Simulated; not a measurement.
# YN: stress in a strained cell

Aim: deform YN (equal xy, yz and zx engineering shear strains of +3 %) and compute stress, forces and field gradients with LAPW, PAW and all-electron datasets made for the crystal.

Method: DFT PBE, scalar-relativistic.

**1. The structure to begin with**

Symmetry: Fm-3m, No. 225, cubic system. The conventional cell has a = 4.877 Å, b = 4.877 Å, c = 4.877 Å, α = 90.00°, β = 90.00°, γ = 90.00°. Y (site symmetry m-3m) has 6 N at 2.44 Å as nearest neighbours. N (site symmetry m-3m) has 6 Y at 2.44 Å as nearest neighbours.

As a file:

```xyz
2
Lattice="0.0000 2.4385 2.4385 2.4385 0.0000 2.4385 2.4385 2.4385 0.0000" Properties=species:S:1:pos:R:3 pbc="T T T"
Y     0.0000    0.0000    0.0000
N     2.4385    2.4385    2.4385
```

Atoms are numbered in the order of the input: Y1, N2.

**2. The deformed structure**

Space group Fm-3m before, R-3m after.

**3. All-electron LAPW**

input.yaml

```yaml
crystal:
  lattice:
    - [0.073155, 2.4750775, 2.4750775]
    - [2.4750775, 0.073155, 2.4750775]
    - [2.4750775, 2.4750775, 0.073155]
  atoms:
    - { symbol: "Y", position: [0.0, 0.0, 0.0] }
    - { symbol: "N", position: [0.5, 0.5, 0.5] }
kpoints:
  mp_grid: { grid: [9, 9, 9] }
  band_path:
    path:
      - [0.0, 0.0, 0.0]
      - [0.5, 0.5, 0.5]
      - [0.2428775097, 0.5, 0.7571224903]
      - [-0.2428775097, 0.2428775097, 0.5]
      - [0.0, 0.0, 0.5]
      - [0.0, 0.0, 0.0]
      - [-0.3714387548, 0.0, 0.3714387548]
      - [0.0, 0.3714387548, 0.6285612452]
      - [0.0, 0.5, 0.5]
    npoints: 5
scf:
  occupations: { method: fermi_dirac, width: 0.03 }
hamiltonian:
  xc: pbe
  pseudopotentials: { kind: all_electron, lapw: { basis_error: 0.0005 } }
output:
  forces: true
  stress: true
  eigenvalues: true
```

Command:

```
$ dft run input.yaml --threads 1 --pin off --max-ram 3072MiB --backend cpu --events-out ev --progress --plain --runs-dir out
```

What it wrote, cut to the lines that bear on the results:

```text
LAPW: plane waves up to 8.333 Å⁻¹, error target 5.0e-4 eV per atom; small_component_spin mean_spin; N in spheres of 1.134 Å, 7 of its electrons in bands, Dirac shells []; Y in spheres of 1.305 Å, 29 of its electrons in bands, Dirac shells []
[...]
Pseudopotentials: kind: all_electron
Pseudopotential: Y, LAPW, valence charge 29, Koelling and Harmon's equation, gaussian nucleus
Pseudopotential: N, LAPW, valence charge 7, Koelling and Harmon's equation, gaussian nucleus
Functional definition: PBE
[...]
Crystal: 2 atoms, lattice volume = 28.981 Å³
Basis set: ecut = 264.5722641060277 eV, 289 PW (Γ), exchange–correlation at level 2
Bands: 22, of which v1, the nominal top of the filled ones, is band 18 counted from 1 (17 counted from 0)
Symmetry: 12 space group operations
Space group: R-3m (ITA 166), of the structure as read, at distance tolerance 3.1e-5 Å
k-points: 85 of 729
[...]
SCF iter   1: F=—  HF=-93615.210564 eV  |F-HF|=—  |Δ(HF+E_count)|=         —  Δρ=1.10e-1  dr2=5.16e0  ethr=1.43e-2  ⟨swp⟩=2.0  Hψ=12487  notcnv=0
[...]
the basis was enlarged: its passes take 215.8 KiB over the memory plan, 1 of 1 planned eigensolver slots
[...]
SCF iter   9: F=-93612.823632 eV  HF=-93612.823632 eV  |F-HF|=1.75e-10  |Δ(HF+E_count)|=   6.80e-8  Δρ=1.04e-6  dr2=2.93e-10  ethr=6.34e-10  ⟨swp⟩=2.2  Hψ=5723  notcnv=0
[...]
NSCF: frozen V_eff on 41 k-points
SCF converged after 9 iterations
Free energy (F): -93612.823632 eV
[...]
E sigma→0 (E₀):  -93612.823557 eV
Entropy (-TS):   -0.000150 eV (-0.075 meV/atom)
Fermi energy:    13.912491 eV
[...]
--- Forces (eV/Å), atoms counted from 1 ---
  atom   1  Y      0.00000000    -0.00000000     0.00000000
  atom   2  N     -0.00000000     0.00000000     0.00000000
[...]
--- Stress (GPa, compression-positive) ---
        3.014988      -3.980302      -3.980302
       -3.980302       3.014988      -3.980302
       -3.980302      -3.980302       3.014988
  P = ⅓ Tr σ = 3.0150 GPa (30.150 kbar)
--- Band table (eV; the first three rows and the last of 85) ---
  k-point 0: bands = ["-360.9631", "-347.4387", "-265.1486", "-265.1486", "-265.1433", "-129.7633", "-129.7633", "-129.7590", "-129.7529", "-129.7529", "-26.9981", "-6.6616", "-6.6327", "-6.6327", "0.8728", "13.6533", "13.8547", "13.8547", "16.4974", "17.0924", "17.0924", "18.1076"]
[...]
```

Wall time 12 s (1 thread of Intel Xeon Platinum 8488C (Sapphire Rapids), shared host); peak memory 0.39 GiB.

This run gives: pressure 3.01 GPa; gap 0.09 eV, indirect from Γ to F.

**4. Frozen-core PAW**

input.yaml

```yaml
crystal:
  lattice:
    - [0.073155, 2.4750775, 2.4750775]
    - [2.4750775, 0.073155, 2.4750775]
    - [2.4750775, 2.4750775, 0.073155]
  atoms:
    - { symbol: "Y", position: [0.0, 0.0, 0.0] }
    - { symbol: "N", position: [0.5, 0.5, 0.5] }
kpoints:
  mp_grid: { grid: [9, 9, 9] }
scf:
  occupations: { method: fermi_dirac, width: 0.03 }
hamiltonian:
  xc: pbe
  pseudopotentials: { kind: paw }
output:
  forces: true
  stress: true
  eigenvalues: true
  efg: { contact_densities: true }
  write_density: true
  write_potential: true
  elf: true
  volumetric_format: npy
```

Command:

```
$ dft run input.yaml --threads 1 --pin off --max-ram 3072MiB --backend cpu --events-out ev --progress --plain --runs-dir out
```

What it wrote:

```text
Y: output.efg is read without spin–orbit coupling, which moves field gradients at and beside such atoms by some per cent and up to a factor of two; PAW files take it under magnetization.noncollinear and magnetization.spin_orbit
Engine: dft
Pseudopotentials: kind: paw
Pseudopotential: Y, paw, valence charge 11, recommended cutoff 420 eV (normal)
Pseudopotential: N, paw, valence charge 5, recommended cutoff 420 eV (normal)
[... 1 set-up line as earlier in the session ...]
  parameter kappa = 0.804
  parameter beta = 0.06672455060314922
  exchange = pbe_x(kappa = kappa, mu = beta*pi^2/3)
  correlation = pbe_c(beta = beta)
Crystal: 2 atoms, lattice volume = 28.981 Å³
Basis set: ecut = 420 eV, 549 PW (Γ), exchange–correlation on 48×48×48 points (8 copies of the dense FFT grid, shifted against one another)
Bands: 12, of which v1, the nominal top of the filled ones, is band 8 counted from 1 (7 counted from 0)
[... 2 set-up lines as earlier in the session ...]
k-points: 85 of 729
Non-local potential: Y, projectors of the file, l = 0: 3, l = 1: 2, l = 2: 2, l = 3: 1
Non-local potential: N, projectors of the file, l = 0: 2, l = 1: 2, l = 2: 1
PAW form: soft (Blöchl's): semilocal exchange-correlation on the pseudo side does not see the compensation charge
PAW one-centre angular grid: Y, 590 points (default); XC on 64 Gauss nodes
PAW one-centre angular grid: N, 110 points (default); XC on 64 Gauss nodes
Initial density: superposition of atomic densities (neutral atoms: chi_scale 0, normalization atom), corrected by the library's trained network
Initial wavefunctions: pseudopotential atomic-orbital guess
Functional: x = pbe(κ = 0.804, μ = 0.2195149727645171), c = pbe(β = 0.06672455060314922)
SCF iter   1: F=—  HF=-4236.043421 eV  |F-HF|=—  |Δ(HF+E_count)|=         —  Δρ=5.94e-4  dr2=5.20e-5  ethr=1.77e-3  ⟨swp⟩=5.8  Hψ=5389  notcnv=0
preconditioner: auto → none  [insulator: Δε(μ)=0.156 eV  Ē_g=17.017 eV  σ=0.030 eV  W_gap=0.84  n_scr=8 (ndim 8)  ℏωp=25.8 eV  f_vac=0.000  D(μ)=0.04/eV (n_scr^D=0)  ε∞_Penn≈3.3]
SCF iter   2: F=—  HF=-4236.043354 eV  |F-HF|=—  |Δ(HF+E_count)|=   6.65e-5  Δρ=2.66e-4  dr2=5.44e-6  ethr=3.25e-7  ⟨swp⟩=2.9  Hψ=2609  notcnv=0
SCF iter   3: F=—  HF=-4236.043369 eV  |F-HF|=—  |Δ(HF+E_count)|=   1.44e-5  Δρ=1.23e-4  dr2=1.00e-6  ethr=3.40e-8  ⟨swp⟩=2.0  Hψ=1617  notcnv=0
iter 4 did not close the SCF: its close was put off for the readings that it lacked (scf_convergence_deferred on its scf_iter line)
SCF iter   4: F=-4236.043374 eV  HF=-4236.043374 eV  |F-HF|=5.53e-9  |Δ(HF+E_count)|=   4.90e-6  Δρ=7.75e-6  dr2=9.65e-9  ethr=6.27e-9  ⟨swp⟩=2.1  Hψ=1623  notcnv=0
iter 5 did not close the SCF: its close was put off for the readings that it lacked (scf_convergence_deferred on its scf_iter line)
SCF iter   5: F=-4236.043374 eV  HF=-4236.043374 eV  |F-HF|=2.76e-10  |Δ(HF+E_count)|=   1.07e-8  Δρ=1.96e-6  dr2=6.62e-10  ethr=6.03e-11  ⟨swp⟩=2.5  Hψ=1680  notcnv=0
SCF iter   6: F=-4236.043374 eV  HF=-4236.043374 eV  |F-HF|=2.73e-12  |Δ(HF+E_count)|=  1.23e-10  Δρ=2.55e-7  dr2=4.75e-12  ethr=4.14e-12  ⟨swp⟩=4.0  Hψ=4659  notcnv=0
SCF 1 converged in 6 iterations: F = -4236.043374 eV  dr2 = 4.75e-12
SCF converged after 6 iterations
Free energy (F): -4236.043374 eV
Harris-Foulkes:  -4236.043374 eV  (|F-HF|=2.73e-12)
Internal energy: -4236.043227 eV  (E = F + TS)
E sigma→0 (E₀):  -4236.043300 eV
Entropy (-TS):   -0.000147 eV (-0.073 meV/atom)
Fermi energy:    12.219671 eV
--- Per-component energies (eV) ---
  E_band       = -47.993254
  E_kinetic    = 437.857961
  E_local      = -600.198039  (includes V_loc(G=0)·N_el)
  E_nonlocal   = 94.805934
  E_hartree    = 185.010633
  E_xc         = -235.846782
  E_vxc        = -278.675325  (∫ρ·V_xc dr)
  E_paw        = -2952.171870  (= ΣΔE_a)
  E_vpaw       = -71.805154  (= ΣTr[D̂ρ^β])
  E_aug_tail   = 0.000097  (compensation charges beyond the density's cutoff)
  E_ewald      = -1165.501162
  E_smearing   = -0.000147  (= −TS)
  E_closure    = 0.000000  (closes the sum)
  Σ components = -4236.043374   (vs F -4236.043374, Δ=0.00e0)
--- Forces (eV/Å), atoms counted from 1 ---
  atom   1  Y     -0.00000000     0.00000000     0.00000000
  atom   2  N     -0.00000000     0.00000000     0.00000000
  max |Σ_I F_I| component: 1.16e-29 eV/Å
--- Stress (GPa, compression-positive) ---
        2.987697      -3.982657      -3.982657
       -3.982657       2.987697      -3.982657
       -3.982657      -3.982657       2.987697
  P = ⅓ Tr σ = 2.9877 GPa (29.877 kbar)
--- PAW observables at the nuclei: V_zz in 10²¹ V/m², potentials from the cell's mean, atoms counted from 1 ---
  atom   1  Y  V_zz =    -1.679982   η = 0.0000   by run symmetry: allowed
            electrostatic potential = -5719.647137 V   contact ρ = 443892.071998 e/Å³
  atom   2  N  V_zz =    +0.336655   η = 0.0000   by run symmetry: allowed
            electrostatic potential = -520.855335 V   contact ρ = 1415.528937 e/Å³
--- Band table (eV; the first three rows and the last of 85) ---
  k-point 0: bands = ["-28.6916", "-8.3547", "-8.3261", "-8.3261", "-0.8229", "11.9595", "12.1608", "12.1608", "14.8052", "15.4003", "15.4003", "16.4090"]
  k-point 1: bands = ["-28.6763", "-8.4888", "-8.3599", "-8.3399", "-0.6067", "11.3842", "11.5516", "11.7593", "15.1043", "15.4644", "15.7009", "17.1169"]
  k-point 2: bands = ["-28.6374", "-8.8637", "-8.3803", "-8.3744", "-0.0774", "10.0254", "10.7138", "10.9911", "15.6176", "16.0232", "16.5258", "18.4909"]
  k-point 84: bands = ["-28.5786", "-9.3884", "-8.4926", "-8.4110", "0.7985", "8.2649", "10.1203", "10.1467", "17.3600", "17.5120", "18.2236", "19.9415"]
```

Run time: 2.6 s. Hardware: 1 thread of Intel Xeon Platinum 8488C (Sapphire Rapids), shared host; peak memory 0.4 GiB.

Read from it: pressure 2.99 GPa; gap on the k mesh 0.15 eV (an odd mesh misses the zone boundary); Vzz Y1 -1.68 (η = 0.00), N2 0.34 (η = 0.00) (10²¹ V/m²).

The fields are shown in the conventional cell of this run's space group, carried over from its grid by interpolation.

Density in a lattice plane of the grid's cell (edges 3.40 and 8.70 Å, at 0.000 of the third edge), which holds Y and N.

Ten even steps from ' ' (0.07 e/Å³) to '@' (3.65 e/Å³):
```
@@##--          --##
::..              ..
                    
                    
                    
          ..        
          ..        
....              ..
##++::          ::++
@@%%--          --%%
##++::          ::++
....              ..
          ..        
          ..        
                    
                    
                    
::..              ..
@@##--          --##
%%@@++..      ..++@@
```
Columns run along the first of these edges and rows up along the second, over one cell in 10 and 20 even steps from the bottom left corner. Atoms in the plane (fractional): Y at (0.00, 0.00), N at (0.00, 0.50).

ELF in the same plane.

Values, 12 rows by 6 columns:
```
0.83 0.58 0.14 0.50 0.14 0.58
0.05 0.12 0.56 0.70 0.56 0.12
0.10 0.10 0.13 0.15 0.13 0.10
0.31 0.10 0.18 0.49 0.18 0.10
0.82 0.72 0.14 0.10 0.14 0.72
0.01 0.80 0.57 0.10 0.57 0.80
0.82 0.72 0.14 0.10 0.14 0.72
0.31 0.10 0.18 0.49 0.18 0.10
0.10 0.10 0.13 0.15 0.13 0.10
0.05 0.12 0.56 0.70 0.56 0.12
0.83 0.58 0.14 0.50 0.14 0.58
0.33 0.86 0.18 0.08 0.18 0.86
```
Columns run along the first of these edges and rows up along the second, over one cell in 6 and 12 even steps from the bottom left corner. Atoms in the plane (fractional): Y at (0.00, 0.00), N at (0.00, 0.50).

Both are smooth fields of the valence electrons: close to the nuclei they are not physical.

Outside the cores ELF peaks at 0.83 in the shell around N, 0.7 Å from N.

**5. All-electron PAW on datasets made for the crystal**

input.yaml, as its differences from that of step 4:

```diff
@@ -14,3 +14,3 @@
   xc: pbe
-  pseudopotentials: { kind: paw }
+  pseudopotentials: { kind: all_electron, datasets: crystal }
 output:
@@ -20,5 +20 @@
   efg: { contact_densities: true }
-  write_density: true
-  write_potential: true
-  elf: true
-  volumetric_format: npy
```

Command:

```
$ dft run input.yaml --threads 1 --pin off --max-ram 3072MiB --backend cpu --events-out ev --progress --plain --runs-dir out
```

What it wrote, cut to the lines that bear on the results:

```text
[...]
Y: output.efg is read without spin–orbit coupling, which moves field gradients at and beside such atoms by some per cent and up to a factor of two; PAW files take it under magnetization.noncollinear and magnetization.spin_orbit
[...]
[... 1 set-up line as earlier in the session ...]
Pseudopotential: Y, paw, valence charge 11, recommended cutoff 280 eV (normal), Koelling and Harmon's equation, gaussian nucleus
Pseudopotential: N, paw, valence charge 5, recommended cutoff 280 eV (normal), Koelling and Harmon's equation, gaussian nucleus
[... 1 set-up line as earlier in the session ...]
[...]
Crystal: 2 atoms, lattice volume = 28.981 Å³
Basis set: ecut = 280 eV, 307 PW (Γ), exchange–correlation on 40×40×40 points (8 copies of the dense FFT grid, shifted against one another)
Bands: 12, of which v1, the nominal top of the filled ones, is band 8 counted from 1 (7 counted from 0)
[... 1 set-up line as earlier in the session ...]
[...]
--- Forces (eV/Å), atoms counted from 1 ---
  atom   1  Y      0.00000000     0.00000000     0.00000000
  atom   2  N      0.00000000    -0.00000000    -0.00000000
[...]
--- Stress (GPa, compression-positive) ---
        3.016253      -3.980258      -3.980258
       -3.980258       3.016253      -3.980258
       -3.980258      -3.980258       3.016253
  P = ⅓ Tr σ = 3.0163 GPa (30.163 kbar)
--- PAW observables at the nuclei: V_zz in 10²¹ V/m², potentials from the cell's mean, atoms counted from 1 ---
  atom   1  Y  V_zz =    -1.671362   η = 0.0000   by run symmetry: allowed
            electrostatic potential = -5719.540316 V   contact ρ = 443960.985793 e/Å³
  atom   2  N  V_zz =    +0.328539   η = 0.0000   by run symmetry: allowed
            electrostatic potential = -520.917868 V   contact ρ = 1415.789120 e/Å³
--- Band table (eV; the first three rows and the last of 85) ---
  k-point 0: bands = ["-26.9981", "-6.6616", "-6.6327", "-6.6327", "0.8728", "13.6533", "13.8547", "13.8547", "16.4974", "17.0924"]
[...]
```

Wall time 6.1 s (1 thread of Intel Xeon Platinum 8488C (Sapphire Rapids), shared host); peak memory 0.46 GiB.

Read from it: pressure 3.02 GPa; gap on the k mesh 0.15 eV (an odd mesh misses the zone boundary); Vzz Y1 -1.67 (η = 0.00), N2 0.33 (η = 0.00) (10²¹ V/m²).

**6. Side by side**

Stress (GPa, compression positive):

| method | xx | yy | zz | yz | xz | xy |
| --- | --- | --- | --- | --- | --- | --- |
| LAPW | 3.01 | 3.01 | 3.01 | -3.98 | -3.98 | -3.98 |
| PAW | 2.99 | 2.99 | 2.99 | -3.98 | -3.98 | -3.98 |
| crystal datasets | 3.02 | 3.02 | 3.02 | -3.98 | -3.98 | -3.98 |

```
          method  pressure (GPa)  gap on the k mesh (eV)  Vzz Y1 (10²¹ V/m²)  Vzz N2 (10²¹ V/m²)  SCF cycles, all passes
            LAPW            3.01                    0.15                   –                   –                       9
             PAW            2.99                    0.15               -1.68                0.34                       6
crystal datasets            3.02                    0.15               -1.67                0.33                      10
```

**7. Outcome**

```
                                 quantity                                           value
                                 pressure  LAPW 3.01, PAW 2.99, crystal datasets 3.02 GPa
largest shear or deviatoric stress (LAPW)                                        3.98 GPa
```

The largest part of the stress beyond the pressure is 3.98 GPa in size; the atoms are carried along and not relaxed. No run of the undeformed cell stands beside it, so the pressure holds what the given cell had before the change. PAW: stress within 0.03 GPa of LAPW. Crystal datasets: stress within 0.01 GPa of LAPW.
